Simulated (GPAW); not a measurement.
# ZrCuGe2 (P4/nmm) in GPAW: reference runs

Reference runs on ZrCuGe2: the cell as given.

Program: GPAW 26.7.0. These are calculated values, not measurements. Logs are shortened: lines on timing, memory, paths and dates and some standing lists are left out, and cuts for length are marked. The log counts tension as positive stress, the text compression.

### Step 1. Starting point

Symmetry: P4/nmm, No. 129, tetragonal system. The conventional cell has a = 3.788 Å, b = 3.788 Å, c = 9.183 Å, α = 90.00°, β = 90.00°, γ = 90.00°. Zr (site symmetry 4mm) is surrounded by 8 Ge at 2.81 to 2.89 Å and 4 Cu at 3.07 Å. Around Ge (site symmetry 4mm) lie 4 Cu at 2.46 Å and 4 Zr at 2.81 Å. Ge (site symmetry -4m2) is surrounded by 4 Ge at 2.68 Å and 4 Zr at 2.89 Å. Cu (site symmetry -4m2) is surrounded by 4 Ge at 2.46 Å and 4 Cu at 2.68 Å.

The cell comes from a database or a generator and needn't be the stable form of this composition.

### Step 2. Single point, PBEsol

run.py

```python
from ase import Atoms
from ase.dft.bandgap import bandgap
from ase.io import write
from ase.units import GPa
from gpaw import GPAW, PW, setup_paths

setup_paths.insert(0, '.')

atoms = Atoms(['Zr', 'Zr', 'Ge', 'Ge', 'Ge', 'Ge', 'Cu', 'Cu'],
              cell=[[3.78755731, 0.0, 0.0],
                    [0.0, 3.78755731, 0.0],
                    [0.0, 0.0, 9.18288022]],
              scaled_positions=[[0.5, 0.0, 0.23713756],
                                [0.0, 0.5, 0.76286244],
                                [0.5, 0.0, 0.67043247],
                                [0.0, 0.5, 0.32956753],
                                [0.0, 0.0, 0.0],
                                [0.5, 0.5, 0.0],
                                [0.0, 0.0, 0.5],
                                [0.5, 0.5, 0.5]],
              pbc=True)

calc = GPAW(mode=PW(600),
            xc='PBEsol',
            kpts={'size': (7, 7, 3), 'gamma': True},
            occupations={'name': 'fermi-dirac', 'width': 0.05},
            nbands=57,
            convergence={'density': 1e-05, 'energy': 1e-05},
            maxiter=150,
            txt='gpaw.txt')
atoms.calc = calc
energy = atoms.get_potential_energy()
forces = atoms.get_forces()
stress = atoms.get_stress()
calc.write('gs.gpw')
write('result.traj', atoms)
print(f'Energy: {energy:.6f} eV')
print('Forces (eV/A):')
print(forces.round(4))
print('Stress (GPa):', (stress / GPa).round(3))
print('Fermi level:', round(calc.get_fermi_level(), 4), 'eV')
print(f'Gap: {bandgap(calc)[0]:.4f} eV, direct: {bandgap(calc, direct=True)[0]:.4f} eV')
```

Potentials or basis: PAW data sets generated in the run's folder for this functional, pw.

The run is started by

```sh
> gpaw-setup -f PBEsol Cu Ge Zr
> OMP_NUM_THREADS=1 python run.py
```

gpaw.txt:

```text
__  _  _
 | _ |_)|_||  |
 |__||  | ||/\| - 26.7.0

Input parameters:
  mode=PW(ecut=600.0),
  convergence={'density': 1e-05, 'energy': 1e-05},
  kpts=MonkhorstPack(size=(7, 7, 3), gamma=True),
  maxiter=150,
  nbands=57,
  occupations=Occupations(name='fermi-dirac', width=0.05),
  xc=XC(name='PBEsol')

Diagonalizing LCAO Hamiltonian
Converting LCAO to pw mode
   .--------.
  /|        |
 * |        |
 | |        |
 |Zr        |
 | |        |
 | |  Ge    |
 | |   Cu   |
 Cue        |
 | |        |
 | |  Zr    |
 | .--------.
 |/    Ge  /
 Ge-------*

Atoms  # Å, Bohr magnetons
|   | symbol |        x |        y |        z |    initial magnetic moments |
|---|--------|----------|----------|----------|-----------------------------|
| 0 |     Zr | 1.893779 | 0.000000 | 2.177606 | ( 0.0000,  0.0000,  0.0000) |
| 1 |     Zr | 0.000000 | 1.893779 | 7.005274 | ( 0.0000,  0.0000,  0.0000) |
| 2 |     Ge | 1.893779 | 0.000000 | 6.156501 | ( 0.0000,  0.0000,  0.0000) |
| 3 |     Ge | 0.000000 | 1.893779 | 3.026379 | ( 0.0000,  0.0000,  0.0000) |
| 4 |     Ge | 0.000000 | 0.000000 | 0.000000 | ( 0.0000,  0.0000,  0.0000) |
| 5 |     Ge | 1.893779 | 1.893779 | 0.000000 | ( 0.0000,  0.0000,  0.0000) |
| 6 |     Cu | 0.000000 | 0.000000 | 4.591440 | ( 0.0000,  0.0000,  0.0000) |
| 7 |     Cu | 1.893779 | 1.893779 | 4.591440 | ( 0.0000,  0.0000,  0.0000) |

Unit cell  # Å
| periodic |        x |        y |        z |  lengths |    angles |
|----------|----------|----------|----------|----------|-----------|
|      yes | 3.787557 | 0.000000 | 0.000000 | 3.787557 | 90.000000 |
|      yes | 0.000000 | 3.787557 | 0.000000 | 3.787557 | 90.000000 |
|      yes | 0.000000 | 0.000000 | 9.182880 | 9.182880 | 90.000000 |

Number of symmetries: 8
Symmetry operations  # r_c * U_cc + t_c -> r_c
|   | kind |            matrix            |
|---|------|------------------------------|
| 0 |  E   |  1, 0, 0,  0, 1, 0,  0, 0, 1 |
| 1 |  σ   |  1, 0, 0,  0,-1, 0,  0, 0, 1 |
| 2 |  C2  |  0, 1, 0,  1, 0, 0,  0, 0,-1 |
| 3 |  S4  |  0, 1, 0, -1, 0, 0,  0, 0,-1 |
| 4 |  S4  |  0,-1, 0,  1, 0, 0,  0, 0,-1 |
| 5 |  C2  |  0,-1, 0, -1, 0, 0,  0, 0,-1 |
| 6 |  σ   | -1, 0, 0,  0, 1, 0,  0, 0, 1 |
| 7 |  C2  | -1, 0, 0,  0,-1, 0,  0, 0, 1 |

BZ-sampling:
  Number of BZ points: 147
  Number of IBZ points: 20

  Monkhorst-Pack size: [7, 7, 3]
  Monkhorst-Pack shift: [0, 0, 0]

K-points  # in reciprocal-cell coordinates
|     |                                coordinates |     weight |
|-----|--------------------------------------------|------------|
|   0 | (  0.00000000,   0.00000000,   0.00000000) | 0.00680272 |
|   1 | (  0.00000000,   0.00000000,   0.33333333) | 0.01360544 |
|   2 | (  0.14285714,   0.00000000,   0.00000000) | 0.02721088 |
|   3 | (  0.14285714,   0.00000000,   0.33333333) | 0.05442177 |
|   4 | (  0.14285714,   0.14285714,   0.00000000) | 0.02721088 |
|   5 | (  0.14285714,   0.14285714,   0.33333333) | 0.05442177 |
|   6 | (  0.28571429,   0.00000000,   0.00000000) | 0.02721088 |
|   7 | (  0.28571429,   0.00000000,   0.33333333) | 0.05442177 |
|   8 | (  0.28571429,   0.14285714,   0.00000000) | 0.05442177 |
|   9 | (  0.28571429,   0.14285714,   0.33333333) | 0.10884354 |
| ... |                                            |            |
|  19 | (  0.42857143,   0.42857143,   0.33333333) | 0.05442177 |

Plane wave coefficients: 4425
Cutoff: 600.0 eV

Spin-components: 1 (collinear spins)
Bands:           57
Projectors:      44
Spin-degeneracy: 2
Datatype:        complex128

Parallelization:
  kpt:    1
  domain: 1
  band:   1

Density:
  Valence electrons: 62.0
  Components: 1
  Grid points: [24 24 54]
  Charge: 0.0  # |e|

Potential:
  Grid points: [24 24 54]

species:
  Zr:
    name:    Zirconium
    Z:       40.0
    valence: 12
    core:    28
    charge:  0.0  # [|e|]
    compensation charges:
      type: gauss
      rc: 0.40  # [Å]
      lmax: 2
    cutoffs:
      filter: 2.39  # [Å]
      core: 1.59  # [Å]
    projectors
    | kind |    occ | energy [eV] | rcut [Å] |
    |------|--------|-------------|----------|
    |   4s |  2.000 |     -54.429 |    1.323 |
    |   5s |  2.000 |      -4.463 |    1.323 |
    |   4p |  6.000 |     -32.434 |    1.334 |
    |   5p |  0.000 |      -1.454 |    1.334 |
    |   4d |  2.000 |      -3.613 |    1.244 |
    |    d |        |      23.598 |    1.244 |

    Using partial waves for Zr as LCAO basis

  Ge:
    name:    Germanium
    Z:       32.0
    valence: 4
    core:    28
    charge:  0.0  # [|e|]
    compensation charges:
      type: gauss
      rc: 0.32  # [Å]
      lmax: 2
    cutoffs:
      filter: 1.77  # [Å]
      core: 3.42  # [Å]
    projectors
    | kind |    occ | energy [eV] | rcut [Å] |
    |------|--------|-------------|----------|
    |   4s |  2.000 |     -11.738 |    1.005 |
    |   4p |  2.000 |      -3.898 |    1.005 |
    |    s |        |      15.473 |    1.005 |
    |    p |        |      23.314 |    1.005 |
    |    d |        |       0.000 |    1.005 |

    Using partial waves for Ge as LCAO basis

  Cu:
    name:    Copper
    Z:       29.0
    valence: 11
    core:    18
    charge:  0.0  # [|e|]
    compensation charges:
      type: gauss
      rc: 0.33  # [Å]
      lmax: 2
    cutoffs:
      filter: 2.06  # [Å]
      core: 2.43  # [Å]
    projectors
    | kind |    occ | energy [eV] | rcut [Å] |
    |------|--------|-------------|----------|
    |   4s |  1.000 |      -4.607 |    1.164 |
    |   4p |  0.000 |      -0.637 |    1.164 |
    |   3d | 10.000 |      -5.060 |    1.058 |
    |    s |        |      22.604 |    1.164 |
    |    p |        |      26.574 |    1.164 |
    |    d |        |      22.151 |    1.058 |

    Using partial waves for Cu as LCAO basis

Reference energy: -513867.702494  # eV

eigensolver:
  PPCG
  Converge bands: occupied
  niter=2

density mixing:
  MSR1-Mixer
  Pratt-step length: 0.05
  Maximum mixing coefficient: 0.75
  Old densities: 10
  SVD Regularization: 0.005
  Good broyden scale: 1.0
  Trust region scale: 1.0
  Backstep threshold: 4.0
  History deletion threshold: 6.0
  Fourier metric: weight=20.0, sigma=0.015

occupation numbers:
  Fermi-Dirac:
    width: 0.0500  # eV

poisson solver:
  ecut: 4800.0  # eV

xc functional:
  name: PBEsol with 2 nearest neighbor stencil

convergence criteria:
- Maximum integral of absolute [dens]ity change: 1e-05 electrons / valence electron
- Maximum [total energy] change in last 3 cyles: 1e-05 eV / valence electron
- Maximum integral of absolute [eigenst]ate change: 4e-08 eV^2 / valence electron
maximum number of iterations: 150

SCF iterations
|iter     | |      energy | eigst |  dens |
|---------|-|-------------|-------|-------|
|iter:   1| |  -55.172351 | +0.38 |       |
|iter:   2| |  -49.959394 | -0.99 | -0.88 |
|iter:   3| |  -49.289996 | -2.12 | -1.15 |
|iter:   4| |  -48.756916 | -1.78 | -1.25 |
|iter:   5| |  -48.688701 | -2.91 | -1.53 |
|iter:   6| |  -48.632004 | -2.80 | -1.67 |
|iter:   7| |  -48.627520 | -3.50 | -2.11 |
|iter:   8| |  -48.627208 | -4.48 | -2.65 |
|iter:   9| |  -48.627108c| -5.16 | -3.21 |
|iter:  10| |  -48.627096c| -6.30 | -3.66 |
|iter:  11| |  -48.627101c| -6.82 | -4.01 |
|iter:  12| |  -48.627103c| -7.49c| -4.74 |
|iter:  13| |  -48.627103c| -8.44c| -5.21c|

Converged in 13 steps
Energy contributions relative to reference atoms: (reference = -513867.702494)

Energy contributions:
  Kinetic:          23.159697
  Coulomb:         -23.953624
  Zero:              0.829985
  External:          0.000000
  Xc:              -48.650733
  Entropy:          -0.024856
  Spinorbit:         0.000000
  ----------------------------
  Free energy:     -48.639531
  Extrapolated:    -48.627103

dipole moment: (-46.853283, -46.853283, -59.959279)  # |e|*Ang

Fermi level: 9.137
Eigenvalues  # (at kpt = [0.000, 0.000, 0.000])
| band index |      eig [eV] | occ [0-2] |
|------------|---------------|-----------|
|          0 |       -39.447 |     2.000 |
|        ... |               |           |
|         22 |         6.654 |     2.000 |
|         23 |         6.816 |     2.000 |
|         24 |         6.816 |     2.000 |
|         25 |         7.071 |     2.000 |
|         26 |         7.556 |     2.000 |
|         27 |         8.179 |     2.000 |
|         28 |         8.179 |     2.000 |
|         29 |         8.619 |     2.000 |
|         30 |         9.774 |     0.000 |
|         31 |        10.299 |     0.000 |
|         32 |        10.299 |     0.000 |
|         33 |        11.150 |     0.000 |
|         34 |        11.168 |     0.000 |
|         35 |        11.905 |     0.000 |
|         36 |        11.905 |     0.000 |
|         37 |        13.297 |     0.000 |
|        ... |               |           |
|         56 |        23.987 |     0.000 |

No gap
No difference between direct/indirect transitions

Forces  # eV/Ang
|        x |       y |        z |
|----------|---------|----------|
|  0.00000 | 0.00000 |  0.10453 |  # Zr   0
|  0.00000 | 0.00000 | -0.10453 |  # Zr   1
|  0.00000 | 0.00000 |  0.28890 |  # Ge   2
|  0.00000 | 0.00000 | -0.28890 |  # Ge   3
| -0.00000 | 0.00000 |  0.00000 |  # Ge   4
| -0.00000 | 0.00000 |  0.00000 |  # Ge   5
|  0.00000 | 0.00000 |  0.00000 |  # Cu   6
|  0.00000 | 0.00000 |  0.00000 |  # Cu   7

Stress tensor  # eV/Ang^3
|        x |        y |        z |
|----------|----------|----------|
| 0.014111 | 0.000000 | 0.000000 |
| 0.000000 | 0.014111 | 0.000000 |
| 0.000000 | 0.000000 | 0.016793 |

# Writing to gs.gpw (mode='')
```

Wall time 1.9 min (1 thread of Arm Neoverse V2, shared host); peak memory 0.3 GiB.

Results:

```
Free energy            : -48.6395 eV
Pressure               : -2.4 GPa
Largest force          : 0.289 eV/Å
Band gap on the k mesh : none (metal or under the smearing width)
```

Forces on the atoms (eV/Å):
```
Zr   0.000  0.000  0.105
Zr   0.000  0.000 -0.105
Ge   0.000  0.000  0.289
Ge   0.000  0.000 -0.289
Ge   0.000  0.000  0.000
Ge   0.000  0.000  0.000
Cu   0.000  0.000  0.000
Cu   0.000  0.000  0.000
```

Levels at points of the mesh, in eV from the Fermi level:
| k point | band 27 | band 28 | band 29 | band 30 | band 31 | band 32 | band 33 | band 34 | band 35 | band 36 |
| --- | --- | --- | --- | --- | --- | --- | --- | --- | --- | --- |
| (0.00, 0.00, 0.00) | -1.58 | -0.96 | -0.96 | -0.52 | 0.64 | 1.16 | 1.16 | 2.01 | 2.03 | 2.77 |

Caveat: with these Cu and Au data sets, volumes or pressures lay over 1.5 % or 2 GPa off other programs in two to four cells of ten.
